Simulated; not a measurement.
**InSb: a line through an energy map**

Aim: follow the energy of InSb (Pmm2, No. 25; 2 atoms in the cell) along one coordinate, volume per atom at fixed shape, with the other held at shift of Sb2 along [0 0 1] = 0.10 Å.

Computed with an electronic-structure code (DFT PBE, scalar-relativistic, plane waves, PAW, unless a step's input says otherwise).

14 further runs of the same task are left out: 14 set aside as unsound or not needed. Runs told in other sessions of the task aren't counted.

### 1 The starting structure

Symmetry: Pmm2, No. 25, orthorhombic system. The conventional cell has a = 3.091 Å, b = 6.234 Å, c = 3.091 Å, α = 90.00°, β = 90.00°, γ = 90.00°. In (site symmetry mm2) has 4 In at 3.09 Å and 2 Sb at 3.12 Å in its first shell of neighbours. Sb (site symmetry mm2) is surrounded by 4 Sb at 3.09 Å and 2 In at 3.12 Å.

As a file:

```
In Sb
1.0
     3.09090    0.00000    0.00000
     0.00000    6.23374    0.00000
     0.00000    0.00000    3.09085
In Sb
1 1
Direct
  0.00000 0.00000 0.12418
  0.00000 0.50000 0.12582
```

It goes back to an entry of the Materials Project, which need not be the stable form.

This cell was relaxed beforehand with the same method: volume 29.78 Å³/atom, gap on the mesh none (metal).

### 2 Plan of the line

Atoms count from 1 in the order of the input.

The energy is mapped over a free internal coordinate and the cell.

First coordinate, shift of Sb2 along [0 0 1], its symmetry partners moved as symmetry demands (measured in the relaxed cell): 7 values from −0.15 Å. Second coordinate, volume per atom at fixed shape: 7 values from 27.39 to 32.16 Å³.

Nothing else is relaxed (all other coordinates fixed). Energies count from the relaxed crystal. Points are written as (first, second).

### 3 Grid point (0.10 Å, 27.39 Å³)

Input file input.yaml:

```yaml
crystal:
  lattice:
    - [3.006174911, 0.0, 0.0]
    - [0.0, 6.0628772924, 0.0]
    - [0.0, 0.0, 3.0061335871]
  atoms:
    - { symbol: In, position: [0.0, 0.0, 0.1241832772] }
    - { symbol: Sb, position: [0.0, 0.5, 0.1581702433] }
basis:
  ecutwfc: 420
kpoints:
  mp_grid: { grid: [14, 8, 14] }
hamiltonian:
  xc: pbe
  pseudopotentials: { kind: paw, paw: { folder: soft_1 } }
scf:
  occupations: { method: gaussian, width: 0.15 }
output:
  forces: true
  stress: true
  eigenvalues: true
```

Launch:

```bash
dft run input.yaml --threads 2 --pin off --max-ram 4096MiB --backend cpu --events-out ev --progress --plain --runs-dir out
```

Output (excerpt; [...] marks lines left out):

```text
Warning: RAYON_NUM_THREADS=2 ignored (pool sized by the plan → 2); use --threads N
[...]
Pseudopotentials: kind: paw
Pseudopotential: In, paw, valence charge 13, recommended cutoff 420 eV (normal), <dir>
Pseudopotential: Sb, paw, valence charge 15, recommended cutoff 420 eV (normal), <dir>
Functional definition: PBE
[...]
Crystal: 2 atoms, lattice volume = 54.790 Å³
Basis set: ecut = 420 eV, 1045 PW (Γ), exchange–correlation on 48×90×48 points (8 copies of the dense FFT grid, shifted against one another)
Bands: 18, of which v1, the nominal top of the filled ones, is band 14 counted from 1 (13 counted from 0)
Symmetry: 4 space group operations
Space group: Pmm2 (ITA 25), of the structure as read, at distance tolerance 3.8e-5 Å
k-points: 320 of 1568 (time reversal used)
[...]
SCF iter   1: F=—  HF=-12082.585203 eV  |F-HF|=—  |Δ(HF+E_count)|=         —  Δρ=2.40e-2  dr2=1.51e0  ethr=3.10e-3  ⟨swp⟩=5.8  Hψ=29270  notcnv=0
[...]
SCF iter   8: F=-12082.297175 eV  HF=-12082.297175 eV  |F-HF|=2.33e-10  |Δ(HF+E_count)|=   7.35e-8  Δρ=4.66e-6  dr2=2.13e-8  ethr=3.57e-10  ⟨swp⟩=7.2  Hψ=28036  notcnv=0
[...]
SCF converged after 8 iterations
Free energy (F): -12082.297175 eV
[...]
E sigma→0 (E₀):  -12082.290674 eV
Entropy (-TS):   -0.013002 eV (-6.501 meV/atom)
Fermi energy:    10.495640 eV
[...]
--- Forces (eV/Å), atoms counted from 1 ---
  atom   1  In     0.00000000     0.00000000    -0.00101727
  atom   2  Sb     0.00000000     0.00000000     0.00101638
[...]
--- Stress (GPa, compression-positive) ---
        4.616446       0.000000       0.000000
        0.000000       3.955127       0.000000
        0.000000       0.000000       4.660513
  P = ⅓ Tr σ = 4.4107 GPa (44.107 kbar)
--- Band table (eV; the first three rows and the last of 320) ---
  k-point 0: bands = ["-18.7191", "-18.5657", "-18.4765", "-18.4691", "-18.4689", "-4.5858", "-4.3500", "-3.9089", "-3.9086", "-3.7978", "-1.5162", "3.4459", "5.5452", "14.9928", "14.9993", "15.9245", "18.7114", "19.2567"]
[...]
```

Wall time 17 s (2 threads of Arm Neoverse V1, shared host); peak memory 0.57 GiB.

That is 30.3 meV/atom from the zero.

### 4 A further run, with the input changed

input.yaml, as its differences from that of step 3:

```diff
@@ -2,5 +2,5 @@
   lattice:
-    - [3.006174911, 0.0, 0.0]
-    - [0.0, 6.0628772924, 0.0]
-    - [0.0, 0.0, 3.0061335871]
+    - [1.59079862, 0.0, 0.0]
+    - [0.0, 3.20833522, 0.0]
+    - [0.0, 0.0, 1.59077675]
   atoms:
@@ -17,5 +17,6 @@
   occupations: { method: gaussian, width: 0.15 }
+  max_iter: 50
 output:
   forces: true
+  eigenvalues: true
   stress: true
-  eigenvalues: true
```

Launch:

```bash
dft run input.yaml --threads 2 --pin off --max-ram 4096MiB --backend cpu --events-out ev --progress --plain --runs-dir out
```

Output (excerpt; [...] marks lines left out):

```text
Warning: RAYON_NUM_THREADS=2 ignored (pool sized by the plan → 2); use --threads N
[...]
Pseudopotentials: kind: paw
Pseudopotential: In, paw, valence charge 13, recommended cutoff 420 eV (normal), <dir>
Pseudopotential: Sb, paw, valence charge 15, recommended cutoff 420 eV (normal), <dir>
Functional definition: PBE
[...]
Crystal: 2 atoms, lattice volume = 8.119 Å³
Basis set: ecut = 420 eV, 151 PW (Γ), exchange–correlation on 24×48×24 points (8 copies of the dense FFT grid, shifted against one another)
Bands: 18, of which v1, the nominal top of the filled ones, is band 14 counted from 1 (13 counted from 0)
Symmetry: 4 space group operations
Space group: Pmm2 (ITA 25), of the structure as read, at distance tolerance 2.0e-5 Å
k-points: 320 of 1568 (time reversal used)
[...]
SCF iter   1: F=—  HF=-11877.733429 eV  |F-HF|=—  |Δ(HF+E_count)|=         —  Δρ=2.85e-1  dr2=4.46e0  ethr=3.10e-3  ⟨swp⟩=22.8  Hψ=83058  notcnv=0  defer=8
[...]
SCF iter   9: F=-11880.526232 eV  HF=-11880.526232 eV  |F-HF|=5.98e-8  |Δ(HF+E_count)|=   2.93e-7  Δρ=2.11e-5  dr2=6.79e-8  ethr=3.57e-10  ⟨swp⟩=43.6  Hψ=155870  notcnv=0
[...]
SCF converged after 9 iterations
Free energy (F): -11880.526232 eV
[...]
E sigma→0 (E₀):  -11880.523093 eV
Entropy (-TS):   -0.006277 eV (-3.138 meV/atom)
Fermi energy:    87.895565 eV
[...]
--- Forces (eV/Å), atoms counted from 1 ---
  atom   1  In     0.00000000     0.00000000    -1.27469709
  atom   2  Sb     0.00000000     0.00000000     1.27469964
[...]
--- Stress (GPa, compression-positive) ---
     6569.966927       0.000000       0.000000
        0.000000    6323.720793       0.000000
        0.000000       0.000000    6580.069715
  P = ⅓ Tr σ = 6491.2525 GPa (64912.525 kbar)
--- Band table (eV; the first three rows and the last of 320) ---
  k-point 0: bands = ["31.8757", "33.4544", "42.0120", "43.8935", "45.3790", "45.3975", "49.9888", "52.5680", "60.7507", "60.9652", "61.7975", "65.9725", "83.2006", "84.5736", "93.0046", "93.1092", "93.3354", "97.4309"]
[...]
```

Run time: 13 s. Hardware: 2 threads of Arm Neoverse V1, shared host; peak memory 0.34 GiB.

### 5 A look at that input

This run ends as converged. It gives a pressure of 6491 GPa, far from the sound run.

A unit slip has squeezed all distances to about half. The shortest distance in the input is 1.59 Å.

Remedy: remove the wrong conversion.

```csv
run,ending,energy change,pressure (GPa),gap (eV),force (eV/Å),cycles,time
step 3,converged,0,4.4,0.00,0.00,8,17 s
altered,converged,+100.89 eV/atom,6491.3,0.00,1.27,9,13 s
```

Changing the structure moves the energy by +100.89 eV/atom, and the pressure goes from 4.4 to 6491.3 GPa and the largest force goes from 0.00 to 1.27 eV/Å. Cost: 9 SCF cycles against 8.

### 6 The run at (0.10 Å, 28.19 Å³)

input.yaml, as its differences from that of step 3:

```diff
@@ -2,5 +2,5 @@
   lattice:
-    - [3.006174911, 0.0, 0.0]
-    - [0.0, 6.0628772924, 0.0]
-    - [0.0, 0.0, 3.0061335871]
+    - [3.0349418027, 0.0, 0.0]
+    - [0.0, 6.1208945865, 0.0]
+    - [0.0, 0.0, 3.0349000832]
   atoms:
```

Launch:

```bash
dft run input.yaml --threads 2 --pin off --max-ram 4096MiB --backend cpu --events-out ev --progress --plain --runs-dir out
```

Output (excerpt; [...] marks lines left out):

```text
[...]
SCF converged after 8 iterations
Free energy (F): -12082.332210 eV
[...]
E sigma→0 (E₀):  -12082.325879 eV
Entropy (-TS):   -0.012662 eV (-6.331 meV/atom)
Fermi energy:    10.074648 eV
[...]
--- Forces (eV/Å), atoms counted from 1 ---
  atom   1  In     0.00000000     0.00000000     0.00112250
  atom   2  Sb     0.00000000     0.00000000    -0.00112390
[...]
--- Stress (GPa, compression-positive) ---
        2.833324       0.000000       0.000000
        0.000000       2.401297       0.000000
        0.000000       0.000000       2.873834
  P = ⅓ Tr σ = 2.7028 GPa (27.028 kbar)
--- Band table (eV; the first three rows and the last of 320) ---
  k-point 0: bands = ["-19.0972", "-18.9531", "-18.8772", "-18.8671", "-18.8669", "-4.9511", "-4.7220", "-4.3179", "-4.3177", "-4.2175", "-1.7448", "3.1148", "5.2894", "14.4549", "14.4611", "15.3952", "18.2017", "18.7154"]
[...]
```

It took 17 s on 2 threads of Arm Neoverse V1, shared host; peak memory 0.58 GiB.

On the map this point reads 12.8 meV/atom.

### 7 Point (0.10 Å, 28.98 Å³)

input.yaml, as its differences from that of step 6:

```diff
@@ -2,5 +2,5 @@
   lattice:
-    - [3.0349418027, 0.0, 0.0]
-    - [0.0, 6.1208945865, 0.0]
-    - [0.0, 0.0, 3.0349000832]
+    - [3.063173456, 0.0, 0.0]
+    - [0.0, 6.1778324077, 0.0]
+    - [0.0, 0.0, 3.0631313485]
   atoms:
```

Launch:

```bash
dft run input.yaml --threads 2 --pin off --max-ram 4096MiB --backend cpu --events-out ev --progress --plain --runs-dir out
```

Output (excerpt; [...] marks lines left out):

```text
Warning: RAYON_NUM_THREADS=2 ignored (pool sized by the plan → 2); use --threads N
[...]
Pseudopotentials: kind: paw
Pseudopotential: In, paw, valence charge 13, recommended cutoff 420 eV (normal), <dir>
Pseudopotential: Sb, paw, valence charge 15, recommended cutoff 420 eV (normal), <dir>
Functional definition: PBE
[...]
Crystal: 2 atoms, lattice volume = 57.966 Å³
Basis set: ecut = 420 eV, 1157 PW (Γ), exchange–correlation on 48×90×48 points (8 copies of the dense FFT grid, shifted against one another)
Bands: 18, of which v1, the nominal top of the filled ones, is band 14 counted from 1 (13 counted from 0)
Symmetry: 4 space group operations
Space group: Pmm2 (ITA 25), of the structure as read, at distance tolerance 3.9e-5 Å
k-points: 320 of 1568 (time reversal used)
[...]
SCF iter   1: F=—  HF=-12082.633475 eV  |F-HF|=—  |Δ(HF+E_count)|=         —  Δρ=2.29e-2  dr2=1.50e0  ethr=3.10e-3  ⟨swp⟩=5.7  Hψ=29064  notcnv=0
[...]
SCF iter   8: F=-12082.351576 eV  HF=-12082.351576 eV  |F-HF|=2.38e-9  |Δ(HF+E_count)|=   1.04e-7  Δρ=4.82e-6  dr2=2.04e-8  ethr=3.57e-10  ⟨swp⟩=7.3  Hψ=29109  notcnv=0
[...]
SCF converged after 8 iterations
Free energy (F): -12082.351576 eV
[...]
E sigma→0 (E₀):  -12082.345299 eV
Entropy (-TS):   -0.012554 eV (-6.277 meV/atom)
Fermi energy:    9.676653 eV
[...]
--- Forces (eV/Å), atoms counted from 1 ---
  atom   1  In     0.00000000    -0.00000000     0.00291972
  atom   2  Sb     0.00000000     0.00000000    -0.00292142
[...]
--- Stress (GPa, compression-positive) ---
        1.308501      -0.000000       0.000000
       -0.000000       1.073955      -0.000000
        0.000000      -0.000000       1.345704
  P = ⅓ Tr σ = 1.2427 GPa (12.427 kbar)
--- Band table (eV; the first three rows and the last of 320) ---
  k-point 0: bands = ["-19.4574", "-19.3215", "-19.2575", "-19.2449", "-19.2448", "-5.2995", "-5.0772", "-4.7064", "-4.7061", "-4.6155", "-1.9618", "2.8026", "5.0478", "13.9437", "13.9494", "14.8925", "17.7195", "18.2014"]
[...]
```

It took 17 s on 2 threads of Arm Neoverse V1, shared host; peak memory 0.59 GiB.

That is 3.1 meV/atom from the zero.

### 8 Grid point (0.10 Å, 29.78 Å³)

input.yaml, as its differences from that of step 7:

```diff
@@ -2,5 +2,5 @@
   lattice:
-    - [3.063173456, 0.0, 0.0]
-    - [0.0, 6.1778324077, 0.0]
-    - [0.0, 0.0, 3.0631313485]
+    - [3.0908962324, 0.0, 0.0]
+    - [0.0, 6.2337439221, 0.0]
+    - [0.0, 0.0, 3.0908537438]
   atoms:
```

Launch:

```bash
dft run input.yaml --threads 2 --pin off --max-ram 4096MiB --backend cpu --events-out ev --progress --plain --runs-dir out
```

Output (excerpt; [...] marks lines left out):

```text
Warning: RAYON_NUM_THREADS=2 ignored (pool sized by the plan → 2); use --threads N
[...]
Pseudopotentials: kind: paw
Pseudopotential: In, paw, valence charge 13, recommended cutoff 420 eV (normal), <dir>
Pseudopotential: Sb, paw, valence charge 15, recommended cutoff 420 eV (normal), <dir>
Functional definition: PBE
[...]
Crystal: 2 atoms, lattice volume = 59.554 Å³
Basis set: ecut = 420 eV, 1181 PW (Γ), exchange–correlation on 48×90×48 points (8 copies of the dense FFT grid, shifted against one another)
Bands: 18, of which v1, the nominal top of the filled ones, is band 14 counted from 1 (13 counted from 0)
Symmetry: 4 space group operations
Space group: Pmm2 (ITA 25), of the structure as read, at distance tolerance 3.9e-5 Å
k-points: 320 of 1568 (time reversal used)
[...]
SCF iter   1: F=—  HF=-12082.636062 eV  |F-HF|=—  |Δ(HF+E_count)|=         —  Δρ=2.23e-2  dr2=1.50e0  ethr=3.10e-3  ⟨swp⟩=5.8  Hψ=29106  notcnv=0
[...]
SCF iter   8: F=-12082.357555 eV  HF=-12082.357555 eV  |F-HF|=3.02e-10  |Δ(HF+E_count)|=   8.26e-8  Δρ=4.45e-6  dr2=1.74e-8  ethr=3.57e-10  ⟨swp⟩=7.4  Hψ=28408  notcnv=0
[...]
SCF converged after 8 iterations
Free energy (F): -12082.357555 eV
[...]
E sigma→0 (E₀):  -12082.351233 eV
Entropy (-TS):   -0.012644 eV (-6.322 meV/atom)
Fermi energy:    9.299340 eV
[...]
--- Forces (eV/Å), atoms counted from 1 ---
  atom   1  In     0.00000000     0.00000000     0.00442055
  atom   2  Sb     0.00000000     0.00000000    -0.00442183
[...]
--- Stress (GPa, compression-positive) ---
        0.008079       0.000000       0.000000
        0.000000      -0.060360       0.000000
        0.000000       0.000000       0.042269
  P = ⅓ Tr σ = -0.0033 GPa (-0.033 kbar)
--- Band table (eV; the first three rows and the last of 320) ---
  k-point 0: bands = ["-19.8008", "-19.6723", "-19.6190", "-19.6042", "-19.6041", "-5.6318", "-5.4165", "-5.0755", "-5.0752", "-4.9933", "-2.1682", "2.5077", "4.8192", "13.4574", "13.4628", "14.4144", "17.2623", "17.7116"]
[...]
```

Wall time 17 s (2 threads of Arm Neoverse V1, shared host); peak memory 0.6 GiB.

That is 0.1 meV/atom from the zero.

[end of part 1 of 2]
